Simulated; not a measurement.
# GaAs: under pressure

Aim: for GaAs, follow cell and modes under pressure.

Method: DFT PBE, scalar-relativistic, plane waves, PAW.

3 further runs of the same task are left out: 1 that didn't finish, 2 set aside as unsound or not needed.

### Step 1. The starting structure

The structure is cubic, space group F-43m (No. 216). The conventional cell has a = 5.745 Å, b = 5.745 Å, c = 5.745 Å, α = 90.00°, β = 90.00°, γ = 90.00°. Around Ga (site symmetry -43m) lie 4 As at 2.49 Å. Around As (site symmetry -43m) lie 4 Ga at 2.49 Å.

Coordinates:

```cif
data_structure
_symmetry_space_group_name_H-M 'F-43m'
_symmetry_Int_Tables_number 216
_cell_length_a 5.7454
_cell_length_b 5.7454
_cell_length_c 5.7454
_cell_angle_alpha 90.000
_cell_angle_beta 90.000
_cell_angle_gamma 90.000
_cell_volume 189.65
loop_
_atom_site_label
_atom_site_type_symbol
_atom_site_symmetry_multiplicity
_atom_site_Wyckoff_symbol
_atom_site_fract_x
_atom_site_fract_y
_atom_site_fract_z
_atom_site_occupancy
Ga1 Ga 4 a 0.00000 0.00000 0.00000 1
As1 As 4 c 0.25000 0.25000 0.25000 1
```

This cell was relaxed beforehand with the same method: volume 23.71 Å³/atom, gap on the mesh 0.16 eV.

### Step 2. The cell under 12 GPa

At a set pressure the run lowers the enthalpy E + PV, so the energy alone may rise along the way.

File input.yaml:

```yaml
crystal:
  lattice:
    - [0.0, 2.8726922688, 2.8726922688]
    - [2.8726922688, 0.0, 2.8726922688]
    - [2.8726922688, 2.8726922688, 0.0]
  atoms:
    - { symbol: Ga, position: [0.0, 0.0, 0.0] }
    - { symbol: As, position: [0.75, 0.75, 0.75] }
basis:
  ecutwfc: 420
kpoints:
  mp_grid: { grid: [12, 12, 12] }
hamiltonian:
  xc: pbe
scf:
  occupations: { method: gaussian, width: 0.02 }
output:
  forces: true
  stress: true
  eigenvalues: true
relax:
  adjacent_minimum: "off"
  f_tol: 0.001
  max_steps: 60
  cell: { stress_tol: 0.02, p_target: 12.0 }
```

The run is started by

```console
$ dft run input.yaml --threads 1 --pin off --max-ram 3072MiB --backend cpu --events-out ev --progress --plain --runs-dir out
```

Log:

```text
Warning: RAYON_NUM_THREADS=1 ignored (pool sized by the plan → 1); use --threads N
Engine: dft, x86_64-unknown-linux-gnu
Pseudopotentials: kind: paw
Pseudopotential: Ga, paw, valence charge 13, recommended cutoff 420 eV (normal), Ga.paw
Pseudopotential: As, paw, valence charge 15, recommended cutoff 420 eV (normal), As.paw
Functional definition: PBE
  parameter kappa = 0.804
  parameter beta = 0.06672455060314922
  exchange = pbe_x(kappa = kappa, mu = beta*pi^2/3)
  correlation = pbe_c(beta = beta)
Crystal: 2 atoms, lattice volume = 47.413 Å³
Basis set: ecut = 420 eV, 941 PW (Γ), exchange–correlation on 60×60×60 points (8 copies of the dense FFT grid, shifted against one another)
Bands: 18, of which v1, the nominal top of the filled ones, is band 14 counted from 1 (13 counted from 0)
Symmetry: 24 space group operations
Space group: F-43m (ITA 216), of the structure as read, at distance tolerance 3.6e-5 Å
k-points: 72 of 1728 (time reversal used)
Non-local potential: Ga, projectors of the file, l = 0: 2, l = 1: 2, l = 2: 3, l = 3: 1
Non-local potential: As, projectors of the file, l = 0: 2, l = 1: 2, l = 2: 3, l = 3: 1
PAW form: soft (Blöchl's): semilocal exchange-correlation on the pseudo side does not see the compensation charge
PAW one-centre angular grid: Ga, 590 points (default); XC on 64 Gauss nodes
PAW one-centre angular grid: As, 590 points (default); XC on 64 Gauss nodes
Initial density: superposition of atomic densities (neutral atoms: chi_scale 0, normalization atom), corrected by the library's trained network
Initial wavefunctions: pseudopotential atomic-orbital guess
Functional: x = pbe(κ = 0.804, μ = 0.2195149727645171), c = pbe(β = 0.06672455060314922)
SCF iter   1: F=—  HF=-8639.861617 eV  |F-HF|=—  |Δ(HF+E_count)|=         —  Δρ=1.94e-3  dr2=3.12e-3  ethr=1.77e-3  ⟨swp⟩=6.0  Hψ=6019  notcnv=0
preconditioner: auto → none  [insulator: Δε(μ)=0.150 eV  Ē_g=15.262 eV  σ=0.020 eV  W_gap=1.00  n_scr=14 (ndim 8)  ℏωp=22.9 eV  f_vac=0.103  D(μ)=0.00/eV (n_scr^D=0)  ε∞_Penn≈3.2]
SCF iter   2: F=—  HF=-8639.860669 eV  |F-HF|=—  |Δ(HF+E_count)|=   9.48e-4  Δρ=8.69e-4  dr2=3.49e-4  ethr=1.12e-5  ⟨swp⟩=2.0  Hψ=2808  notcnv=0
SCF iter   3: F=—  HF=-8639.860609 eV  |F-HF|=—  |Δ(HF+E_count)|=   6.00e-5  Δρ=2.91e-4  dr2=4.93e-5  ethr=1.25e-6  ⟨swp⟩=2.0  Hψ=2144  notcnv=0
SCF iter   4: F=—  HF=-8639.860629 eV  |F-HF|=—  |Δ(HF+E_count)|=   1.99e-5  Δρ=1.14e-4  dr2=6.16e-6  ethr=1.76e-7  ⟨swp⟩=2.0  Hψ=1944  notcnv=0
SCF iter   5: F=—  HF=-8639.860638 eV  |F-HF|=—  |Δ(HF+E_count)|=   8.46e-6  Δρ=1.97e-5  dr2=1.21e-7  ethr=2.20e-8  ⟨swp⟩=2.0  Hψ=1944  notcnv=0
SCF iter   6: F=-8639.860638 eV  HF=-8639.860638 eV  |F-HF|=2.02e-9  |Δ(HF+E_count)|=   2.67e-7  Δρ=5.07e-6  dr2=1.31e-8  ethr=3.57e-10  ⟨swp⟩=5.0  Hψ=5853  notcnv=0
SCF 1 converged in 6 iterations: F = -8639.860638 eV  dr2 = 1.31e-8
relax step   1: F+E_penalty+E_count = -8639.86063782 eV  Δ(F+E_penalty+E_count) = +0.000e0 eV  max|allowed force component| = 1.214e-16 eV/Å  Δτ_max = 0.0000 Å  P = +0.002 GPa  Ω = 47.413 Å³  (6 SCF iters, dr2 threshold 1.00e-7 eV, accepted)
Crystal: 2 atoms, lattice volume = 40.659 Å³
Basis set: ecut = 420 eV, 821 PW (Γ), exchange–correlation on 60×60×60 points (8 copies of the dense FFT grid, shifted against one another)
Initial density: handed on by an earlier stage of this run
Initial wavefunctions: those handed on with the density
iter 1 solved again at ethr=6.28e-5 eV; its pass at ethr=3.10e-3 eV (dr2=1.76e-2 eV) is discarded
SCF iter   1: F=—  HF=-8639.618323 eV  |F-HF|=—  |Δ(HF+E_count)|=         —  Δρ=6.08e-3  dr2=1.78e-2  ethr=6.28e-5  ⟨swp⟩=1.0  Hψ=7667  notcnv=0
preconditioner: auto → none  [insulator: Δε(μ)=1.269 eV  Ē_g=16.038 eV  σ=0.020 eV  W_gap=1.00  n_scr=14 (ndim 8)  ℏωp=24.7 eV  f_vac=0.025  D(μ)=0.00/eV (n_scr^D=0)  ε∞_Penn≈3.4]
SCF iter   2: F=—  HF=-8639.617009 eV  |F-HF|=—  |Δ(HF+E_count)|=   1.31e-3  Δρ=2.85e-3  dr2=3.07e-3  ethr=6.28e-5  ⟨swp⟩=2.6  Hψ=1798  notcnv=0
SCF iter   3: F=—  HF=-8639.617618 eV  |F-HF|=—  |Δ(HF+E_count)|=   6.08e-4  Δρ=5.07e-4  dr2=1.39e-4  ethr=1.10e-5  ⟨swp⟩=2.9  Hψ=2417  notcnv=0
SCF iter   4: F=—  HF=-8639.617585 eV  |F-HF|=—  |Δ(HF+E_count)|=   3.25e-5  Δρ=1.66e-4  dr2=6.05e-6  ethr=4.95e-7  ⟨swp⟩=2.0  Hψ=2309  notcnv=0
SCF iter   5: F=—  HF=-8639.617594 eV  |F-HF|=—  |Δ(HF+E_count)|=   8.70e-6  Δρ=4.95e-5  dr2=6.40e-7  ethr=2.16e-8  ⟨swp⟩=2.0  Hψ=1944  notcnv=0
SCF iter   6: F=-8639.617594 eV  HF=-8639.617594 eV  |F-HF|=1.11e-10  |Δ(HF+E_count)|=   2.90e-7  Δρ=1.34e-5  dr2=5.36e-8  ethr=7.14e-10  ⟨swp⟩=5.3  Hψ=5806  notcnv=0
SCF 2 converged in 6 iterations: F = -8639.617594 eV  dr2 = 5.36e-8
relax step   2: F+E_penalty+E_count = -8639.61759367 eV  Δ(F+E_penalty+E_count) = +2.430e-1 eV  max|allowed force component| = 4.221e-17 eV/Å  Δτ_max = 0.0000 Å  P = +13.396 GPa  Ω = 40.659 Å³  energy of the carried Pulay correction = +1.457e-3 eV  (6 SCF iters, dr2 threshold 2.00e-7 eV, accepted)
Crystal: 2 atoms, lattice volume = 41.272 Å³
Basis set: ecut = 420 eV, 869 PW (Γ), exchange–correlation on 60×60×60 points (8 copies of the dense FFT grid, shifted against one another)
iter 1 solved again at ethr=7.12e-7 eV; its pass at ethr=3.10e-3 eV (dr2=1.99e-4 eV) is discarded
SCF iter   1: F=—  HF=-8639.665343 eV  |F-HF|=—  |Δ(HF+E_count)|=         —  Δρ=6.44e-4  dr2=1.98e-4  ethr=7.12e-7  ⟨swp⟩=2.0  Hψ=7408  notcnv=0
preconditioner: auto → none  [insulator: Δε(μ)=1.217 eV  Ē_g=15.926 eV  σ=0.020 eV  W_gap=1.00  n_scr=14 (ndim 8)  ℏωp=24.5 eV  f_vac=0.057  D(μ)=0.00/eV (n_scr^D=0)  ε∞_Penn≈3.4]
SCF iter   2: F=—  HF=-8639.665339 eV  |F-HF|=—  |Δ(HF+E_count)|=   3.78e-6  Δρ=3.04e-4  dr2=3.64e-5  ethr=7.08e-7  ⟨swp⟩=2.0  Hψ=1463  notcnv=0
SCF iter   3: F=—  HF=-8639.665349 eV  |F-HF|=—  |Δ(HF+E_count)|=   9.70e-6  Δρ=6.30e-5  dr2=2.67e-6  ethr=1.30e-7  ⟨swp⟩=2.8  Hψ=2035  notcnv=0
SCF iter   4: F=-8639.665348 eV  HF=-8639.665348 eV  |F-HF|=2.98e-8  |Δ(HF+E_count)|=   8.80e-7  Δρ=2.12e-5  dr2=9.74e-8  ethr=7.14e-10  ⟨swp⟩=3.5  Hψ=6199  notcnv=0
SCF 3 converged in 4 iterations: F = -8639.665348 eV  dr2 = 9.74e-8
relax step   3: F+E_penalty+E_count = -8639.66534794 eV  Δ(F+E_penalty+E_count) = -4.775e-2 eV  max|allowed force component| = 4.568e-17 eV/Å  Δτ_max = 0.0000 Å  P = +11.683 GPa  Ω = 41.272 Å³  energy of the carried Pulay correction = +1.316e-3 eV  (4 SCF iters, dr2 threshold 2.00e-7 eV, accepted)
Crystal: 2 atoms, lattice volume = 41.157 Å³
iter 1 solved again at ethr=2.38e-8 eV; its pass at ethr=3.10e-3 eV (dr2=6.66e-6 eV) is discarded
SCF iter   1: F=—  HF=-8639.656891 eV  |F-HF|=—  |Δ(HF+E_count)|=         —  Δρ=1.19e-4  dr2=6.68e-6  ethr=2.38e-8  ⟨swp⟩=2.0  Hψ=7200  notcnv=0
preconditioner: auto → none  [insulator: Δε(μ)=1.237 eV  Ē_g=15.942 eV  σ=0.020 eV  W_gap=1.00  n_scr=14 (ndim 8)  ℏωp=24.6 eV  f_vac=0.054  D(μ)=0.00/eV (n_scr^D=0)  ε∞_Penn≈3.4]
SCF iter   2: F=—  HF=-8639.656890 eV  |F-HF|=—  |Δ(HF+E_count)|=   1.23e-6  Δρ=5.21e-5  dr2=1.10e-6  ethr=2.38e-8  ⟨swp⟩=2.1  Hψ=1493  notcnv=0
SCF iter   3: F=-8639.656890 eV  HF=-8639.656890 eV  |F-HF|=1.65e-7  |Δ(HF+E_count)|=   1.00e-7  Δρ=1.53e-5  dr2=1.25e-7  ethr=7.14e-10  ⟨swp⟩=5.0  Hψ=5921  notcnv=0
SCF 4 converged in 3 iterations: F = -8639.656890 eV  dr2 = 1.25e-7
relax step   4: F+E_penalty+E_count = -8639.65688992 eV  Δ(F+E_penalty+E_count) = +8.458e-3 eV  max|allowed force component| = 3.798e-17 eV/Å  Δτ_max = 0.0000 Å  P = +11.995 GPa  Ω = 41.157 Å³  energy of the carried Pulay correction = +1.342e-3 eV  (3 SCF iters, dr2 threshold 2.00e-7 eV, accepted)
Basis set: ecut = 420 eV, 821 PW (Γ), exchange–correlation on 54×54×54 points (8 copies of the dense FFT grid, shifted against one another)
Initial wavefunctions: pseudopotential atomic-orbital guess (no wavefunctions were taken with the density)
iter 1 solved again at ethr=2.17e-7 eV; its pass at ethr=3.10e-3 eV (dr2=6.09e-5 eV) is discarded
SCF iter   1: F=—  HF=-8639.655640 eV  |F-HF|=—  |Δ(HF+E_count)|=         —  Δρ=1.50e-4  dr2=3.49e-6  ethr=2.17e-7  ⟨swp⟩=3.0  Hψ=9198  notcnv=0
preconditioner: auto → none  [insulator: Δε(μ)=1.237 eV  Ē_g=15.941 eV  σ=0.020 eV  W_gap=1.00  n_scr=14 (ndim 8)  ℏωp=24.6 eV  f_vac=0.054  D(μ)=0.00/eV (n_scr^D=0)  ε∞_Penn≈3.4]
SCF iter   2: F=—  HF=-8639.655637 eV  |F-HF|=—  |Δ(HF+E_count)|=   3.72e-6  Δρ=1.23e-4  dr2=2.63e-6  ethr=1.25e-8  ⟨swp⟩=2.1  Hψ=2118  notcnv=0
SCF iter   3: F=—  HF=-8639.655637 eV  |F-HF|=—  |Δ(HF+E_count)|=   2.58e-7  Δρ=1.94e-5  dr2=1.41e-7  ethr=9.38e-9  ⟨swp⟩=2.0  Hψ=1933  notcnv=0
SCF iter   4: F=—  HF=-8639.655637 eV  |F-HF|=—  |Δ(HF+E_count)|=   2.37e-7  Δρ=7.16e-6  dr2=1.37e-8  ethr=5.02e-10  ⟨swp⟩=2.9  Hψ=2496  notcnv=0
SCF iter   5: F=—  HF=-8639.655637 eV  |F-HF|=—  |Δ(HF+E_count)|=   3.62e-9  Δρ=1.99e-6  dr2=9.05e-10  ethr=4.88e-11  ⟨swp⟩=2.0  Hψ=2304  notcnv=0
SCF iter   6: F=—  HF=-8639.655637 eV  |F-HF|=—  |Δ(HF+E_count)|=  4.49e-10  Δρ=2.62e-7  dr2=9.71e-12  ethr=3.23e-12  ⟨swp⟩=2.4  Hψ=1746  notcnv=0
SCF iter   7: F=-8639.655637 eV  HF=-8639.655637 eV  |F-HF|=0.00e0  |Δ(HF+E_count)|=  1.27e-11  Δρ=2.15e-8  dr2=8.95e-14  ethr=1.00e-12  ⟨swp⟩=5.0  Hψ=5381  notcnv=0
SCF 5 converged in 7 iterations: F = -8639.655637 eV  dr2 = 8.95e-14
relax step   5: F+E_penalty+E_count = -8639.65563656 eV  Δ(F+E_penalty+E_count) = +1.253e-3 eV  max|allowed force component| = 3.126e-17 eV/Å  Δτ_max = 0.0000 Å  P = +11.988 GPa  Ω = 41.157 Å³  stress off target by 1.20e-2 GPa  SCF on the basis re-selected at this cell (its energy is not comparable with the rows above)  (7 SCF iters)
basis re-selected at this cell: Δ(F+E_penalty+E_count) = +1.253e-3 eV, ΔP = -0.007 GPa vs the last step (what re-selecting the basis moved, of the pressure what is left beyond the Pulay correction that the steps carried, after the strain that the cell walked since its last selection, with what the two solves' SCF thresholds leave and, on support functions, any second-order correction that the steps lacked; it is no measure of the basis error at this ecutwfc). The dense FFT grid was sized anew with the basis: this SCF ran on 27×27×27 points, the steps before it on 30×30×30, so part of this shift can come from that change (see relax.cell in the input reference). This SCF's stress stands 1.20e-2 GPa from its target on what of the cell is left free (relax.cell.stress_tol is 2.00e-2 GPa) and its largest allowed force component is 3.13e-17 eV/Å (relax.f_tol is 1.00e-3 eV/Å): within both
SCF converged after 7 iterations
Free energy (F): -8639.655637 eV
Harris-Foulkes:  -8639.655637 eV  (|F-HF|=0.00e0)
Internal energy: -8639.655637 eV  (E = F + TS)
E sigma→0 (E₀):  -8639.655637 eV
Fermi energy:    10.136442 eV
--- Per-component energies (eV) ---
  E_band       = -280.439664
  E_kinetic    = 222.263245
  E_local      = -3777.859304  (includes V_loc(G=0)·N_el)
  E_nonlocal   = -246.012355
  E_hartree    = 1919.455755
  E_xc         = -149.984359
  E_vxc        = -139.519723  (∫ρ·V_xc dr)
  E_paw        = -3823.589491  (= ΣΔE_a)
  E_vpaw       = -178.222913  (= ΣTr[D̂ρ^β])
  E_aug_tail   = -0.000127  (compensation charges beyond the density's cutoff)
  E_ewald      = -2783.929001
  E_smearing   = -0.000000  (= −TS)
  E_closure    = 0.000000  (closes the sum)
  Σ components = -8639.655637   (vs F -8639.655637, Δ=0.00e0)
--- Forces (eV/Å), atoms counted from 1 ---
  atom   1  Ga    -0.00000000     0.00000000     0.00000000
  atom   2  As     0.00000000     0.00000000    -0.00000000
  max |Σ_I F_I| component: 5.31e-17 eV/Å
--- Stress (GPa, compression-positive) ---
       11.988019       0.000000       0.000000
        0.000000      11.988019       0.000000
        0.000000       0.000000      11.988019
  P = ⅓ Tr σ = 11.9880 GPa (119.880 kbar)
--- Band table (eV; the first three rows and the last of 72) ---
  k-point 0: bands = ["-25.7498", "-25.7498", "-25.7498", "-25.7361", "-25.7361", "-5.4576", "-5.4576", "-5.4576", "-5.3525", "-5.3525", "-3.9235", "9.5178", "9.5178", "9.5178", "10.7548", "13.2729", "13.2729", "13.2729"]
  k-point 1: bands = ["-25.7498", "-25.7497", "-25.7497", "-25.7361", "-25.7361", "-5.4683", "-5.4553", "-5.4553", "-5.3527", "-5.3527", "-3.8285", "8.3856", "9.3856", "9.3856", "11.4209", "13.4643", "13.4643", "13.5038"]
  k-point 2: bands = ["-25.7497", "-25.7495", "-25.7495", "-25.7360", "-25.7360", "-5.4948", "-5.4494", "-5.4494", "-5.3529", "-5.3529", "-3.5535", "6.7528", "9.0796", "9.0796", "11.5454", "13.8835", "13.8835", "14.5294"]
  k-point 71: bands = ["-25.7494", "-25.7489", "-25.7471", "-25.7363", "-25.7351", "-5.5982", "-5.4135", "-5.3985", "-5.3671", "-5.3485", "-0.9069", "2.4754", "5.5221", "5.7160", "14.2827", "14.5755", "15.2300", "15.5990"]
--- Relaxed structure (4 steps of the walk, 4 accepted, 1 SCFs on fresh bases) ---
  F+E_penalty+E_count = -8639.65563656 eV   max|allowed force component| = 3.126e-17 eV/Å   (the final SCF, on the basis selected at the relaxed cell)
  cell:  # Å, volume = 41.1567 Å³
    - [1.0652512156272339e-33, 2.740335202519065, 2.740335202519065]
    - [2.740335202519065, 1.1612671323721106e-32, 2.740335202519065]
    - [2.740335202519065, 2.740335202519065, 7.388289447698605e-33]
  atoms:
    - { symbol: Ga, position: [1.4791291729898015e-33, -1.8059622480413724e-33, -1.3226962481787931e-33] }
    - { symbol: As, position: [0.7500000000000001, 0.7500000000000001, 0.7500000000000001] }
```

Wall time 43 s (1 thread of Intel Xeon Platinum 8259CL at 2.50GHz (Skylake/Cascade Lake), shared host); peak memory 0.46 GiB.

Relaxation path:

```csv
step,energy from step 1 (eV/cell),largest force component (eV/Å),pressure (GPa),volume (Å³)
1,0.0000,0.0000,0.00,47.41
2,0.2430,0.0000,13.40,40.66
3,0.1953,0.0000,11.68,41.27
4,0.2037,0.0000,11.99,41.16
5,0.2050,0.0000,11.99,41.16
```

Step 1 is the start. Step 5 repeats the geometry before it on a plane-wave basis chosen anew for that cell, so its energy need not be comparable with the rows above.

Lengths and angles in the start's conventional setting:

«Before» is this run's own start.

|  | before | after | change |
| --- | --- | --- | --- |
| a (Å) | 5.745 | 5.481 | -4.6 % |
| b (Å) | 5.745 | 5.481 | -4.6 % |
| c (Å) | 5.745 | 5.481 | -4.6 % |
| volume (Å³/atom) | 23.71 | 20.58 | -13.2 % |
| shortest distance (Å) | 2.488 | 2.373 | -4.6 % |
| space group (0.01 Å) | F-43m | F-43m | same |

The run keeps the 24 symmetry operations of the start, so it could not have lowered the symmetry.

### Step 3. Changed: ecutwfc 800 eV, dispersion d3bjatm

File input.yaml:

```yaml
crystal:
  lattice:
    - [0.0, 2.7403352025, 2.7403352025]
    - [2.7403352025, 0.0, 2.7403352025]
    - [2.7403352025, 2.7403352025, 0.0]
  atoms:
    - { symbol: Ga, position: [0.0, 0.0, 0.0] }
    - { symbol: As, position: [0.75, 0.75, 0.75] }
basis:
  ecutwfc: "800 eV"
kpoints:
  mp_grid: { grid: [12, 12, 12] }
hamiltonian:
  xc: pbe
  dispersion: d3bjatm
scf:
  occupations: { method: gaussian, width: 0.02 }
output:
  forces: true
  eigenvalues: true
  stress: true
```

The run is started by

```console
$ dft run input.yaml --threads 1 --pin off --max-ram 3072MiB --backend cpu --events-out ev --progress --plain --runs-dir out
```

Log (excerpt; [...] marks lines left out):

```text
Warning: RAYON_NUM_THREADS=1 ignored (pool sized by the plan → 1); use --threads N
[...]
[... 4 set-up lines as earlier in the session ...]
[...]
Crystal: 2 atoms, lattice volume = 41.157 Å³
Basis set: ecut = 800 eV, 2085 PW (Γ), exchange–correlation on 72×72×72 points (8 copies of the dense FFT grid, shifted against one another)
Bands: 18, of which v1, the nominal top of the filled ones, is band 14 counted from 1 (13 counted from 0)
[... 1 set-up line as earlier in the session ...]
Space group: F-43m (ITA 216), of the structure as read, at distance tolerance 3.5e-5 Å
k-points: 72 of 1728 (time reversal used)
[...]
SCF iter   1: F=—  HF=-8640.336045 eV  |F-HF|=—  |Δ(HF+E_count)|=         —  Δρ=1.70e-3  dr2=1.87e-3  ethr=1.77e-3  ⟨swp⟩=6.1  Hψ=7159  notcnv=0
[...]
SCF iter   6: F=-8640.334808 eV  HF=-8640.334808 eV  |F-HF|=5.30e-9  |Δ(HF+E_count)|=   1.39e-7  Δρ=4.40e-6  dr2=4.07e-9  ethr=1.98e-10  ⟨swp⟩=3.6  Hψ=6100  notcnv=0
[...]
SCF converged after 6 iterations
Free energy (F): -8640.334808 eV
[...]
E sigma→0 (E₀):  -8640.334808 eV
Fermi energy:    10.136044 eV
[...]
--- Forces (eV/Å), atoms counted from 1 ---
  atom   1  Ga    -0.00000000     0.00000000    -0.00000000
  atom   2  As     0.00000000    -0.00000000     0.00000000
[...]
--- Stress (GPa, compression-positive) ---
        9.371438      -0.000000       0.000000
        0.000000       9.371438       0.000000
       -0.000000       0.000000       9.371438
  P = ⅓ Tr σ = 9.3714 GPa (93.714 kbar)
--- Band table (eV; the first three rows and the last of 72) ---
  k-point 0: bands = ["-25.7533", "-25.7533", "-25.7533", "-25.7396", "-25.7396", "-5.4613", "-5.4613", "-5.4613", "-5.3562", "-5.3562", "-3.9238", "9.5171", "9.5171", "9.5171", "10.7547", "13.2721", "13.2721", "13.2721"]
[...]
```

Wall time 11 s (1 thread of Intel Xeon Platinum 8259CL at 2.50GHz (Skylake/Cascade Lake), shared host); peak memory 0.52 GiB.

| run | ending | energy change | pressure (GPa) | gap (eV) | force (eV/Å) | cycles | time |
| --- | --- | --- | --- | --- | --- | --- | --- |
| step 2 | converged | 0 | 12.0 | 1.24 | 0.00 | - | 43 s |
| variant | converged | -339.6 meV/atom (offset of the dispersion model) | 9.4 | 1.24 | 0.00 | 6 | 11 s |

Changing the cutoff and dispersion term moves the energy by -339.6 meV/atom, and the pressure goes from 12.0 to 9.4 GPa.

(Part 1 of 2 ends here.)
